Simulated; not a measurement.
This script for the Python package of the program (0.2.0) starts 4 runs on CsCaBr₃, space group Pm-3m. What input does the engine get in each?

`drho.py`:
```python
'''Density of CsCaBr3 less that of its sublattices.'''

import warnings

import dft
import numpy as np

VECTORS = np.array([
    [5.708666, 0.0, 0.0],
    [0.0, 5.708666, 0.0],
    [0.0, 0.0, 5.708666],
])
SITES = [
    ('Cs', (0.0, 0.0, 0.0)),
    ('Ca', (0.5, 0.5, 0.5)),
    ('Br', (0.5, 0.0, 0.5)),
    ('Br', (0.0, 0.5, 0.5)),
    ('Br', (0.5, 0.5, 0.0)),
]


def make_crystal(cell):
    crystal = dft.Crystal(lattice=dft.Lattice.of(cell))
    for symbol, position in SITES:
        crystal = crystal.atom(symbol, position)
    return crystal


def main() -> None:
    warnings.simplefilter('ignore', dft.DeckWarning)

    # same cell, cutoff and mesh for the crystal and its parts
    def solve(crystal):
        return (
            crystal.calculation()
            .functional('pbesol')
            .occupations('fermi_dirac', width=150 * dft.meV)
            .basis(460, grid_basis='typed')
            .kpoints(4, 4, 4)
            .density()
            .run(threads=1)
        )


    whole = solve(make_crystal(VECTORS))
    difference = whole.density().channels[0].density_e_per_ang3.copy()
    binding = whole.report['free_energy_ev']
    for element in ['Cs', 'Ca', 'Br']:
        part = dft.Crystal(lattice=dft.Lattice.of(VECTORS))
        for symbol, position in SITES:
            if symbol == element:
                part = part.atom(symbol, position)
        alone = solve(part)
        difference -= alone.density().channels[0].density_e_per_ang3
        binding -= alone.report['free_energy_ev']
        print(f'{element} sublattice: {alone.report["n_electrons"]:g} electrons, {alone.report["n_iterations"]} iterations')

    voxel = abs(np.linalg.det(VECTORS)) / difference.size
    print(f'energy of the crystal less its unpolarised sublattices: {binding / len(SITES):.4f} eV/atom')
    print(f'net charge of the difference {difference.sum() * voxel:.5f} e, charge rearranged {0.5 * np.abs(difference).sum() * voxel:.3f} e')
    print(f'extremes {difference.min():.4f} and {difference.max():.4f} e/A^3')
    for (symbol, position) in SITES:
        index = tuple(int(round(p * n)) % n for p, n in zip(position, difference.shape))
        print(f'  change of the pseudo-density at the grid point nearest {symbol}: {difference[index]:+.4f} e/A^3')


if __name__ == '__main__':
    main()
```

Run 1:
```yaml
crystal:
  lattice:
    - [5.708666, 0.0, 0.0]
    - [0.0, 5.708666, 0.0]
    - [0.0, 0.0, 5.708666]
  atoms:
    - { symbol: Cs, position: [0.0, 0.0, 0.0] }
    - { symbol: Ca, position: [0.5, 0.5, 0.5] }
    - { symbol: Br, position: [0.5, 0.0, 0.5] }
    - { symbol: Br, position: [0.0, 0.5, 0.5] }
    - { symbol: Br, position: [0.5, 0.5, 0.0] }
basis:
  ecutwfc: 460.0
  fft_grid_basis: typed
kpoints:
  mp_grid:
    grid: [4, 4, 4]
hamiltonian:
  xc: pbesol
scf:
  occupations:
    method: fermi_dirac
    width: 0.15
output:
  write_density: true
```

Run 2, against run 1:
```diff
-    - { symbol: Ca, position: [0.5, 0.5, 0.5] }
-    - { symbol: Br, position: [0.5, 0.0, 0.5] }
-    - { symbol: Br, position: [0.0, 0.5, 0.5] }
-    - { symbol: Br, position: [0.5, 0.5, 0.0] }
```

Run 3, against run 1:
```diff
-    - { symbol: Cs, position: [0.0, 0.0, 0.0] }
-    - { symbol: Br, position: [0.5, 0.0, 0.5] }
-    - { symbol: Br, position: [0.0, 0.5, 0.5] }
-    - { symbol: Br, position: [0.5, 0.5, 0.0] }
```

Run 4, against run 1:
```diff
-    - { symbol: Cs, position: [0.0, 0.0, 0.0] }
-    - { symbol: Ca, position: [0.5, 0.5, 0.5] }
```

Running `python drho.py` prints:
```text
Cs sublattice: 9 electrons, 6 iterations
Ca sublattice: 10 electrons, 7 iterations
Br sublattice: 21 electrons, 9 iterations
energy of the crystal less its unpolarised sublattices: -3.0395 eV/atom
net charge of the difference 0.00000 e, charge rearranged 0.814 e
extremes -0.0595 and 0.0675 e/A^3
  change of the pseudo-density at the grid point nearest Cs: -0.0082 e/A^3
  change of the pseudo-density at the grid point nearest Ca: -0.0595 e/A^3
  change of the pseudo-density at the grid point nearest Br: -0.0378 e/A^3
  change of the pseudo-density at the grid point nearest Br: -0.0378 e/A^3
  change of the pseudo-density at the grid point nearest Br: -0.0378 e/A^3
```

Caveats:
- Grid values close to the nuclei reflect the PAW or pseudopotential construction, not the all-electron fields.
- This cell is a computed structure, which may not be the phase found in nature.
- Charge moved counts every rearrangement, bonding and polarisation too, and is no transfer between atoms; the bare sublattices are artificial references. Values near the nuclei depend on the potentials.
- Run time: 19 s on 1 thread of Arm Neoverse N1, with other jobs on the host, peak memory 0.46 GiB.
